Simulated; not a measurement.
**MgPd: response to strain**

Aim: deform MgPd (zz strain of +2 %) and compute stress, forces and field gradients with LAPW, PAW and all-electron datasets made for the crystal.

Method: DFT PBEsol, scalar-relativistic.

2 further runs of the same task are left out: 2 set aside as unsound or not needed.

## (1) The starting structure

Symmetry: Pm-3m, No. 221, cubic system. The conventional cell has a = 3.160 Å, b = 3.160 Å, c = 3.160 Å, α = 90.00°, β = 90.00°, γ = 90.00°. Around Mg (site symmetry m-3m) lie 8 Pd at 2.74 Å. Pd (site symmetry m-3m) is surrounded by 8 Mg at 2.74 Å.

Coordinates:

```xyz
2
Lattice="3.1600 0.0000 0.0000 0.0000 3.1600 0.0000 0.0000 0.0000 3.1600" Properties=species:S:1:pos:R:3 pbc="T T T"
Mg    0.0000    0.0000    0.0000
Pd    1.5800    1.5800    1.5800
```

Atoms are numbered in the order of the input: Mg1, Pd2.

## (2) After the deformation

Space group Pm-3m before, P4/mmm after.

## (3) Full-potential LAPW

Contents of input.yaml:

```yaml
crystal:
  lattice:
    - [3.16, 0.0, 0.0]
    - [0.0, 3.16, 0.0]
    - [0.0, 0.0, 3.2232]
  atoms:
    - { symbol: Mg, position: [0.0, 0.0, 0.0] }
    - { symbol: Pd, position: [0.5, 0.5, 0.5] }
kpoints:
  mp_grid: { grid: [12, 12, 12] }
  band_path:
    path:
      - [0.0, 0.0, 0.0]
      - [0.0, 0.5, 0.0]
      - [0.5, 0.5, 0.0]
      - [0.0, 0.0, 0.0]
      - [0.0, 0.0, 0.5]
      - [0.0, 0.5, 0.5]
      - [0.5, 0.5, 0.5]
      - [0.0, 0.0, 0.5]
      - [0.0, 0.5, 0.0]
    npoints: 5
scf:
  occupations: { method: fermi_dirac, width: 0.03 }
hamiltonian:
  xc: pbesol
  pseudopotentials: { kind: all_electron, lapw: { basis_error: 0.001 } }
output:
  forces: true
  stress: true
  eigenvalues: true
```

Command:

```console
$ dft run input.yaml --threads 1 --pin off --max-ram 3072MiB --backend cpu --events-out ev --progress --plain --runs-dir out
```

The log of the run, shortened:

```text
LAPW: plane waves up to 7.512 Å⁻¹, error target 1.0e-3 eV per atom; small_component_spin mean_spin; Mg in spheres of 1.242 Å, 10 of its electrons in bands, Dirac shells []; Pd in spheres of 1.513 Å, 18 of its electrons in bands, Dirac shells []
[...]
Pseudopotentials: kind: all_electron
Pseudopotential: Mg, LAPW, valence charge 10, Koelling and Harmon's equation, gaussian nucleus
Pseudopotential: Pd, LAPW, valence charge 18, Koelling and Harmon's equation, gaussian nucleus
Functional definition: PBEsol
[...]
Crystal: 2 atoms, lattice volume = 32.186 Å³
Basis set: ecut = 214.98804911274914 eV, 251 PW (Γ), exchange–correlation at level 2
Bands: 18, of which v1, the nominal top of the filled ones, is band 14 counted from 1 (13 counted from 0)
Symmetry: 16 space group operations
Space group: P4/mmm (ITA 123), of the structure as read, at distance tolerance 3.2e-5 Å
k-points: 196 of 1728
[...]
SCF iter   1: F=—  HF=-142683.620067 eV  |F-HF|=—  |Δ(HF+E_count)|=         —  Δρ=5.27e-2  dr2=1.10e0  ethr=3.91e-3  ⟨swp⟩=2.0  Hψ=25001  notcnv=0
[...]
the basis was enlarged: its passes take 201.1 KiB over the memory plan, 1 of 1 planned eigensolver slots
[...]
SCF iter   9: F=-142681.527352 eV  HF=-142681.527352 eV  |F-HF|=1.38e-8  |Δ(HF+E_count)|=   2.26e-8  Δρ=2.56e-6  dr2=3.34e-9  ethr=1.02e-10  ⟨swp⟩=2.0  Hψ=9826  notcnv=0
[...]
NSCF: frozen V_eff on 41 k-points
SCF converged after 9 iterations
Free energy (F): -142681.527352 eV
[...]
E sigma→0 (E₀):  -142681.525933 eV
Entropy (-TS):   -0.002837 eV (-1.419 meV/atom)
Fermi energy:    13.762635 eV
[...]
--- Forces (eV/Å), atoms counted from 1 ---
  atom   1  Mg     0.00000000     0.00000000     0.00000000
  atom   2  Pd    -0.00000000    -0.00000000    -0.00000000
[...]
--- Stress (GPa, compression-positive) ---
       -3.437388      -0.000000      -0.000000
       -0.000000      -3.437388      -0.000000
       -0.000000      -0.000000      -3.907084
  P = ⅓ Tr σ = -3.5940 GPa (-35.940 kbar)
--- Band table (eV; the first three rows and the last of 196) ---
  k-point 0: bands = ["-70.5067", "-60.8904", "-36.2595", "-36.2500", "-36.2500", "-27.8350", "-27.8350", "-27.8329", "6.2566", "9.8379", "9.8519", "11.7564", "11.7564", "11.8227", "20.3332", "20.9191", "20.9191", "23.4329"]
[...]
```

Run time: 25 s. Hardware: 1 thread of Arm Neoverse V2, shared host; peak memory 0.51 GiB.

This run gives: pressure -3.59 GPa; no gap.

## (4) PAW on the default files

Contents of input.yaml:

```yaml
crystal:
  lattice:
    - [3.16, 0.0, 0.0]
    - [0.0, 3.16, 0.0]
    - [0.0, 0.0, 3.2232]
  atoms:
    - { symbol: Mg, position: [0.0, 0.0, 0.0] }
    - { symbol: Pd, position: [0.5, 0.5, 0.5] }
kpoints:
  mp_grid: { grid: [12, 12, 12] }
scf:
  occupations: { method: fermi_dirac, width: 0.03 }
hamiltonian:
  xc: pbesol
  pseudopotentials: { kind: paw }
output:
  forces: true
  stress: true
  eigenvalues: true
  efg: { contact_densities: true }
  write_density: true
  write_potential: true
  elf: true
  volumetric_format: npy
```

Command:

```console
$ dft run input.yaml --threads 1 --pin off --max-ram 3072MiB --backend cpu --events-out ev --progress --plain --runs-dir out
```

The log of the run:

```text
Pd: output.efg is read without spin–orbit coupling, which moves field gradients at and beside such atoms by some per cent and up to a factor of two; PAW files take it under magnetization.noncollinear and magnetization.spin_orbit
Engine: dft
Pseudopotentials: kind: paw
Pseudopotential: Mg, paw, valence charge 10, recommended cutoff 420 eV (normal)
Pseudopotential: Pd, paw, valence charge 18, recommended cutoff 420 eV (normal)
[... 1 set-up line as earlier in the session ...]
  exchange = pbesol_x
  correlation = pbesol_c
Crystal: 2 atoms, lattice volume = 32.186 Å³
Basis set: ecut = 420 eV, 619 PW (Γ), exchange–correlation on 48×48×48 points (8 copies of the dense FFT grid, shifted against one another)
Bands: 18, of which v1, the nominal top of the filled ones, is band 14 counted from 1 (13 counted from 0)
[... 2 set-up lines as earlier in the session ...]
k-points: 196 of 1728
Non-local potential: Mg, projectors of the file, l = 0: 3, l = 1: 2, l = 2: 1
Non-local potential: Pd, projectors of the file, l = 0: 2, l = 1: 2, l = 2: 2, l = 3: 1
PAW form: soft (Blöchl's): semilocal exchange-correlation on the pseudo side does not see the compensation charge
PAW frozen core: Mg, regenerated for the run's functional, and the local potential with it (the file was generated under x = pbe(κ = 0.804, μ = 0.2195149727645171), c = pbe(β = 0.06672455060314922))
PAW frozen core: Pd, regenerated for the run's functional, and the local potential with it (the file was generated under x = pbe(κ = 0.804, μ = 0.2195149727645171), c = pbe(β = 0.06672455060314922))
PAW one-centre angular grid: Mg, 110 points (default); XC on 64 Gauss nodes
PAW one-centre angular grid: Pd, 590 points (default); XC on 64 Gauss nodes
Initial density: superposition of atomic densities (neutral atoms: chi_scale 0, normalization atom), corrected by the library's trained network
Initial wavefunctions: pseudopotential atomic-orbital guess
Functional: x = pbesol(κ = 0.804, μ = 0.12345679012345678), c = pbesol(β = 0.046)
SCF iter   1: F=—  HF=-8820.093098 eV  |F-HF|=—  |Δ(HF+E_count)|=         —  Δρ=9.12e-3  dr2=2.87e-2  ethr=1.77e-3  ⟨swp⟩=5.8  Hψ=16648  notcnv=0
preconditioner: auto → none  [metal: Δε(μ)=0.003 eV  Ē_g=9.070 eV  σ=0.030 eV  W_gap=0.02  n_scr=6 (ndim 8)  ℏωp=22.7 eV  f_vac=0.000  D(μ)=1.06/eV (n_scr^D=6)  sad-step TF]
SCF iter   2: F=—  HF=-8820.089066 eV  |F-HF|=—  |Δ(HF+E_count)|=   4.03e-3  Δρ=4.56e-3  dr2=8.09e-3  ethr=1.03e-4  ⟨swp⟩=2.0  Hψ=5820  notcnv=0  defer=16
SCF iter   3: F=—  HF=-8820.087474 eV  |F-HF|=—  |Δ(HF+E_count)|=   1.59e-3  Δρ=4.49e-4  dr2=6.51e-5  ethr=2.89e-5  ⟨swp⟩=2.0  Hψ=4902  notcnv=0  defer=16
SCF iter   4: F=—  HF=-8820.087452 eV  |F-HF|=—  |Δ(HF+E_count)|=   2.23e-5  Δρ=5.09e-5  dr2=3.28e-7  ethr=2.33e-7  ⟨swp⟩=2.3  Hψ=4905  notcnv=0  defer=16
iter 5 did not close the SCF: its close was put off for the readings that it lacked (scf_convergence_deferred on its scf_iter line)
SCF iter   5: F=-8820.087452 eV  HF=-8820.087452 eV  |F-HF|=2.31e-8  |Δ(HF+E_count)|=   1.16e-7  Δρ=1.29e-5  dr2=3.53e-8  ethr=1.17e-9  ⟨swp⟩=2.0  Hψ=6041  notcnv=0  defer=16
SCF iter   6: F=-8820.087452 eV  HF=-8820.087452 eV  |F-HF|=2.62e-10  |Δ(HF+E_count)|=   3.56e-9  Δρ=1.17e-6  dr2=3.22e-10  ethr=1.26e-10  ⟨swp⟩=5.2  Hψ=19945  notcnv=0
SCF 1 converged in 6 iterations: F = -8820.087452 eV  dr2 = 3.22e-10
SCF converged after 6 iterations
Free energy (F): -8820.087452 eV
Harris-Foulkes:  -8820.087452 eV  (|F-HF|=2.62e-10)
Internal energy: -8820.084614 eV  (E = F + TS)
E sigma→0 (E₀):  -8820.086033 eV
Entropy (-TS):   -0.002838 eV (-1.419 meV/atom)
Fermi energy:    13.174028 eV
--- Per-component energies (eV) ---
  E_band       = -534.887936
  E_kinetic    = 591.601241
  E_local      = -3539.324460  (includes V_loc(G=0)·N_el)
  E_nonlocal   = 315.001577
  E_hartree    = 1351.929907
  E_xc         = -197.127492
  E_vxc        = -249.367765  (∫ρ·V_xc dr)
  E_paw        = -3966.209789  (= ΣΔE_a)
  E_vpaw       = -356.659379  (= ΣTr[D̂ρ^β])
  E_aug_tail   = 0.000204  (compensation charges beyond the density's cutoff)
  E_ewald      = -3376.317188
  E_core_change = 0.361386  (= ΣΔE_core)
  E_smearing   = -0.002838  (= −TS)
  E_closure    = 0.000000  (closes the sum)
  Σ components = -8820.087452   (vs F -8820.087452, Δ=0.00e0)
--- Forces (eV/Å), atoms counted from 1 ---
  atom   1  Mg    -0.00000000     0.00000000     0.00000000
  atom   2  Pd     0.00000000    -0.00000000    -0.00000000
  max |Σ_I F_I| component: 1.09e-28 eV/Å
--- Stress (GPa, compression-positive) ---
       -3.409077      -0.000000      -0.000000
       -0.000000      -3.409077      -0.000000
       -0.000000      -0.000000      -3.880830
  P = ⅓ Tr σ = -3.5663 GPa (-35.663 kbar)
--- PAW observables at the nuclei: V_zz in 10²¹ V/m², potentials from the cell's mean, atoms counted from 1 ---
  atom   1  Mg V_zz =    -0.075311   η = 0.0000   by run symmetry: allowed
            electrostatic potential = -1107.819589 V   contact ρ = 7765.271691 e/Å³
  atom   2  Pd V_zz =    +0.662221   η = 0.0000   by run symmetry: allowed
            electrostatic potential = -7247.578275 V   contact ρ = 864348.865384 e/Å³
--- Band table (eV; the first three rows and the last of 196) ---
  k-point 0: bands = ["-71.1073", "-61.4476", "-36.8561", "-36.8463", "-36.8463", "-28.3860", "-28.3860", "-28.3838", "5.6668", "9.2510", "9.2648", "11.1673", "11.1673", "11.2337", "19.7460", "20.3320", "20.3320", "22.8555"]
  k-point 1: bands = ["-71.1071", "-61.4475", "-36.8586", "-36.8461", "-36.8461", "-28.3859", "-28.3859", "-28.3850", "5.7779", "9.2716", "9.3068", "11.1160", "11.1160", "11.2393", "18.8442", "20.4832", "20.4832", "22.9080"]
  k-point 2: bands = ["-71.1068", "-61.4474", "-36.8654", "-36.8455", "-36.8455", "-28.3883", "-28.3859", "-28.3859", "6.1041", "9.3288", "9.4215", "10.9808", "10.9808", "11.2546", "17.2430", "20.9148", "20.9148", "22.6747"]
  k-point 195: bands = ["-71.1002", "-61.4444", "-36.8856", "-36.8856", "-36.8845", "-28.4041", "-28.4041", "-28.3976", "9.0579", "9.0952", "9.0952", "11.8717", "11.9519", "16.5740", "16.6058", "16.6058", "19.3679", "20.1323"]
```

It took 6.7 s on 1 thread of Arm Neoverse V2, shared host; peak memory 0.4 GiB.

Read from it: pressure -3.57 GPa; no gap; Vzz Mg1 -0.08 (η = 0.00), Pd2 0.66 (η = 0.00) (10²¹ V/m²).

Density in a lattice plane of the grid's cell (edges 3.16 and 3.22 Å, at 0.000 of the third edge), which holds Mg.

Ten even steps from '0' (0.11 e/Å³) to '9' (31.39 e/Å³):
```
864210000000000000001246
432100000000000000000123
111000000000000000000011
000000000000000000000000
000000000000000000000000
000000000000000000000000
000000000000000000000000
000000000000000000000000
000000000000000000000000
000000000000000000000000
000000000000000000000000
000000000000000000000000
000000000000000000000000
000000000000000000000000
000000000000000000000000
000000000000000000000000
111000000000000000000011
432100000000000000000123
864210000000000000001246
986310000000000000001368
```
Columns run along the first of these edges and rows up along the second, over one cell in 24 and 20 even steps from the bottom left corner. Atoms in the plane (fractional): Mg at (0.00, 0.00).

ELF in the same plane.

Ten even steps from ' ' (0.05) to '@' (0.43):
```
++**##@@%%++..  ..--++######++--..  ..++%%@@##**
%%%%@@@@**--    ::==**######**==::    --**@@@@%%
@@%%%%**--..  ..--++##########++--..  ..--**%%%%
**++==::..    ::==**##########**==::    ..::==++
....      ..::==**##############**==::..      ..
        ::--++**######******######**++--::      
::::::--++**######**************######**++--::::
++++++****######******************######****++++
****##########********++++++********##########**
##############******++++++++++******############
****##########********++++++********##########**
++++++****######******************######****++++
::::::--++**######**************######**++--::::
        ::--++**######******######**++--::      
....      ..::==**##############**==::..      ..
**++==::..    ::==**##########**==::    ..::==++
@@%%%%**--..  ..--++##########++--..  ..--**%%%%
%%%%@@@@**--    ::==**######**==::    --**@@@@%%
++**##@@%%++..  ..--++######++--..  ..++%%@@##**
--==**@@%%**..  ..--++**##**++--..  ..**%%@@**==
```
Columns run along the first of these edges and rows up along the second, over one cell in 24 and 20 even steps from the bottom left corner. Atoms in the plane (fractional): Mg at (0.00, 0.00).

Both are smooth fields of the valence electrons: close to the nuclei they are not physical.

## (5) Datasets made for this crystal

input.yaml, as its differences from that of step 4:

```diff
@@ -14,3 +14,3 @@
   xc: pbesol
-  pseudopotentials: { kind: paw }
+  pseudopotentials: { kind: all_electron, datasets: crystal }
 output:
@@ -20,5 +20 @@
   efg: { contact_densities: true }
-  write_density: true
-  write_potential: true
-  elf: true
-  volumetric_format: npy
```

Command:

```console
$ dft run input.yaml --threads 1 --pin off --max-ram 3072MiB --backend cpu --events-out ev --progress --plain --runs-dir out
```

The log of the run, shortened:

```text
[...]
Pd: output.efg is read without spin–orbit coupling, which moves field gradients at and beside such atoms by some per cent and up to a factor of two; PAW files take it under magnetization.noncollinear and magnetization.spin_orbit
[...]
[... 1 set-up line as earlier in the session ...]
Pseudopotential: Mg, paw, valence charge 10, recommended cutoff 260 eV (normal), Koelling and Harmon's equation, gaussian nucleus
Pseudopotential: Pd, paw, valence charge 18, recommended cutoff 260 eV (normal), Koelling and Harmon's equation, gaussian nucleus
[... 1 set-up line as earlier in the session ...]
[...]
Crystal: 2 atoms, lattice volume = 32.186 Å³
Basis set: ecut = 260 eV, 305 PW (Γ), exchange–correlation on 36×36×36 points (8 copies of the dense FFT grid, shifted against one another)
Bands: 10, of which v1, the nominal top of the filled ones, is band 6 counted from 1 (5 counted from 0)
[... 1 set-up line as earlier in the session ...]
[...]
--- Forces (eV/Å), atoms counted from 1 ---
  atom   1  Mg    -0.00000000     0.00000000     0.00000000
  atom   2  Pd    -0.00000000    -0.00000000    -0.00000000
[...]
--- Stress (GPa, compression-positive) ---
       -3.439530      -0.000000      -0.000000
       -0.000000      -3.439530      -0.000000
       -0.000000      -0.000000      -3.909530
  P = ⅓ Tr σ = -3.5962 GPa (-35.962 kbar)
  It holds what live shells' own plane waves past their cutoff add
--- PAW observables at the nuclei: V_zz in 10²¹ V/m², potentials from the cell's mean, atoms counted from 1 ---
  atom   1  Mg V_zz =    -0.075290   η = 0.0000   by run symmetry: allowed
            electrostatic potential = -1106.797461 V   contact ρ = 7769.579326 e/Å³
  atom   2  Pd V_zz =    +0.648690   η = 0.0000   by run symmetry: allowed
            electrostatic potential = -7245.777526 V   contact ρ = 864351.103253 e/Å³
--- Band table (eV; the first three rows and the last of 196) ---
  k-point 0: bands = ["6.2566", "9.8381", "9.8520", "11.7562", "11.7562", "11.8225", "20.3332", "20.9191"]
[...]
```

It took 9.9 s on 1 thread of Arm Neoverse V2, shared host; peak memory 0.51 GiB.

Read from it: pressure -3.60 GPa; no gap; Vzz Mg1 -0.08 (η = 0.00), Pd2 0.65 (η = 0.00) (10²¹ V/m²).

## (6) Side by side

Stress (GPa, compression positive):

```
                        method     xx     yy     zz    yz    xz    xy
LAPW, undeformed (earlier run)  -1.80  -1.80  -1.80  0.00  0.00  0.00
                          LAPW  -3.44  -3.44  -3.91  0.00  0.00  0.00
                           PAW  -3.41  -3.41  -3.88  0.00  0.00  0.00
              crystal datasets  -3.44  -3.44  -3.91  0.00  0.00  0.00
```

| method | pressure (GPa) | Vzz Mg1 (10²¹ V/m²) | Vzz Pd2 (10²¹ V/m²) | SCF cycles, all passes |
| --- | --- | --- | --- | --- |
| LAPW | -3.59 | – | – | 9 |
| PAW | -3.57 | -0.08 | 0.66 | 6 |
| crystal datasets | -3.60 | -0.08 | 0.65 | 8 |

## (7) Outcome

| quantity | value |
| --- | --- |
| pressure | LAPW -3.59, PAW -3.57, crystal datasets -3.60 GPa |
| largest shear or deviatoric stress (LAPW) | 0.31 GPa |

What this shows: Against the undeformed cell the largest change of stress is -2.11 GPa, in the zz component, with the atoms carried along and not relaxed. PAW: stress within 0.03 GPa of LAPW. Crystal datasets: stress within 0.01 GPa of LAPW.
